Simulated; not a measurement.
# CaO: trial inputs, part 2 of 2

Aim: change settings of a sound input for CaO at random, sound and unsound, see how each run ends, and step back from each failure until it runs.

DFT PBE, scalar-relativistic, plane waves, PAW for the reference; the trials change it, as their inputs show. Earlier steps stand in the parts before.

These settings were drawn at random to show what each does; none of the numbers is a converged property of the crystal.

The input of step 2, to which the differences refer:

```yaml
crystal:
  lattice:
    - [0.0, 2.403555696, 2.403555696]
    - [2.403555696, 0.0, 2.403555696]
    - [2.403555696, 2.403555696, 0.0]
  atoms:
    - { symbol: Ca, position: [0.0, 0.0, 0.0] }
    - { symbol: O, position: [0.5, 0.5, 0.5] }
basis:
  ecutwfc: 420
kpoints:
  mp_grid: { grid: [8, 8, 8] }
hamiltonian:
  xc: pbe
scf:
  occupations: { method: gaussian, width: 0.1 }
output:
  forces: true
  stress: true
  eigenvalues: true
```

## 10. Trial 6, with the symmetry keys set back

Contents of input.yaml:

```yaml
crystal:
  lattice:
    - [0.0, 2.403555696, 2.403555696]
    - [2.403555696, 0.0, 2.403555696]
    - [2.403555696, 2.403555696, 0.0]
  atoms:
    - { symbol: Ca, position: [0.0, 0.0, 0.0] }
    - { symbol: O, position: [0.5, 0.5, 0.5] }
basis:
  ecutwfc: 420
kpoints:
  mp_grid: { grid: [8, 8, 8] }
hamiltonian:
  xc: pbe
scf:
  occupations: { method: fixed }
output:
  forces: true
  stress: true
  eigenvalues: true
```

The run is started by

```sh
dft run input.yaml --threads 1 --pin off --max-ram 1331MiB --backend cpu --events-out ev --progress --plain --runs-dir out
```

Output, shortened:

```text
[...]
SCF converged after 8 iterations
Free energy (F): -2387.720668 eV
[...]
E sigma→0 (E₀):  -2387.720668 eV
Fermi energy:    7.689103 eV
[...]
--- Forces (eV/Å), atoms counted from 1 ---
  atom   1  Ca    -0.00000000    -0.00000000     0.00000000
  atom   2  O      0.00000000     0.00000000    -0.00000000
[...]
--- Stress (GPa, compression-positive) ---
        1.606176       0.000000       0.000000
       -0.000000       1.606176      -0.000000
       -0.000000       0.000000       1.606176
  P = ⅓ Tr σ = 1.6062 GPa (16.062 kbar)
--- Band table (eV; the first three rows and the last of 29) ---
  k-point 0: bands = ["-29.9514", "-10.7169", "-10.7169", "-10.7169", "-7.8262", "7.6891", "7.6891", "7.6891", "12.4165", "13.9260", "13.9260", "13.9260"]
[...]
```

It took 1.8 s on 1 thread of an x86-64 CPU, shared host; peak memory 0.27 GiB.

The run converges in 8 SCF iterations on 29 irreducible k-points: the reference's energy to 0.01 meV per atom, pressure 1.61 GPa, gap between the k-points 3.66 eV.

## 11. Trial 7

input.yaml: that of step 2 with these lines changed.

```diff
@@ -14,4 +14,6 @@
   xc: pbe
+  hubbard: { sites: [{ species: O, l: p, u_eff: 8.9 }] }
 scf:
   occupations: { method: gaussian, width: 0.1 }
+  max_iter: 90
 output:
@@ -20 +22,11 @@
   eigenvalues: true
+relax:
+  adjacent_minimum: "off"
+  f_tol: 0.02
+md:
+  timestep: 3.0
+  n_steps: 6
+  ensemble: nvt_langevin
+  temperature: 1200
+  initial_velocities: maxwell_boltzmann
+  seed: 66
```

The run is started by

```sh
dft run input.yaml --threads 1 --pin off --max-ram 1331MiB --backend cpu --events-out ev --progress --plain --runs-dir out
```

Output:

```text
Error: YAML parse error: relax, md: an input makes one kind of run: give each of these sections an input of its own (the manual's quickstart, § A run on a saved structure, says how one follows another)
```

It took 0.03 s on 1 thread, shared host; peak memory 0.05 GiB.

The program refuses the input.

## 12. Trial 7, with the task set back

input.yaml: that of step 11 with these lines changed.

```diff
@@ -22,11 +22 @@
   eigenvalues: true
-relax:
-  adjacent_minimum: "off"
-  f_tol: 0.02
-md:
-  timestep: 3.0
-  n_steps: 6
-  ensemble: nvt_langevin
-  temperature: 1200
-  initial_velocities: maxwell_boltzmann
-  seed: 66
```

The run is started by

```sh
dft run input.yaml --threads 1 --pin off --max-ram 1331MiB --backend cpu --events-out ev --progress --plain --runs-dir out
```

Output, shortened:

```text
Warning: RAYON_NUM_THREADS=1 ignored (pool sized by the plan → 1); use --threads N
Ca: projections on atomic orbitals take those of the free atom [Ne] 3s2 3p6 4s2, of charge +0.00 (hamiltonian.pseudopotentials.projection_atoms); the dataset's partial waves leave at most 2.9e-7 of an orbital's norm unspanned inside its sphere
O: projections on atomic orbitals take those of the free atom [He] 2s2 2p4, of charge +0.00 (hamiltonian.pseudopotentials.projection_atoms); the dataset's partial waves leave at most 1.9e-8 of an orbital's norm unspanned inside its sphere
[...]
Pseudopotentials: kind: paw
Pseudopotential: Ca, paw, valence charge 10, recommended cutoff 420 eV (normal), Ca.paw
Pseudopotential: O, paw, valence charge 6, recommended cutoff 420 eV (normal), O.paw
Functional definition: PBE
[...]
Crystal: 2 atoms, lattice volume = 27.771 Å³
[...]
SCF iter   1: F=—  HF=-2384.320009 eV  |F-HF|=—  |Δ(HF+E_count)|=         —  Δρ=7.38e-2  dr2=1.34e0  ethr=3.10e-3  ⟨swp⟩=6.6  Hψ=2339  notcnv=0
[...]
SCF iter   8: F=-2385.795903 eV  HF=-2385.795903 eV  |F-HF|=1.19e-10  |Δ(HF+E_count)|=   1.24e-7  Δρ=1.66e-6  dr2=4.50e-10  ethr=6.25e-10  ⟨swp⟩=5.4  Hψ=1739  notcnv=0
[...]
SCF converged after 8 iterations
Free energy (F): -2385.795903 eV
[...]
E sigma→0 (E₀):  -2385.795903 eV
Fermi energy:    8.134641 eV
[...]
--- Forces (eV/Å), atoms counted from 1 ---
  atom   1  Ca    -0.00000000     0.00000000     0.00000000
  atom   2  O      0.00000000     0.00000000    -0.00000000
[...]
--- Stress (GPa, compression-positive) ---
       -1.680690      -0.000000       0.000000
       -0.000000      -1.680690      -0.000000
        0.000000       0.000000      -1.680690
  P = ⅓ Tr σ = -1.6807 GPa (-16.807 kbar)
--- Band table (eV; the first three rows and the last of 29) ---
  k-point 0: bands = ["-30.3399", "-11.1105", "-11.1105", "-11.1105", "-6.7638", "4.9896", "4.9896", "4.9896", "12.7211", "13.7509", "13.7509", "13.7509"]
[...]
Occupation matrices written to <dir>
```

Run time: 3.1 s. Hardware: 1 thread of an x86-64 CPU, shared host; peak memory 0.28 GiB.

The run converges in 8 SCF iterations on 29 irreducible k-points: pressure -1.68 GPa, gap between the k-points 6.29 eV. Under a U the state reached may not be the lowest.

## 13. Summary of the trials

The summary covers parts 1 to 2.

```
trial                                                                  keys drawn  first outcome           set back  last run, energy against the reference (per atom)  its CPU time
    1                                               the structure, the SCF limits      converged               none                                           33.6 meV         1.8 s
    2        the Hubbard term, the SCF limits, the occupations, the spin settings        refused  the spin settings                                                n/a         3.3 s
    3  the Hubbard term, the wavefunction cutoff, the occupations, the functional      converged               none                                                n/a         3.8 s
    4                                                     the wavefunction cutoff      converged               none                                           62.2 meV         1.6 s
    5                                                                the k-points      converged               none                                           0.25 meV         1.1 s
    6                                          the occupations, the symmetry keys        refused  the symmetry keys                                           0.00 meV         1.7 s
    7                                                  the Hubbard term, the task        refused           the task                                                n/a         3.1 s
```

Of the 7 drawn inputs in this table 4 converged at once. Energies (at zero smearing) are compared only where functional, U, dispersion, potentials, charge, fields and number of atoms are the reference's. The inputs are trials, many of them unsound on purpose. Their numbers show the effect of the settings and aren't properties of the material.
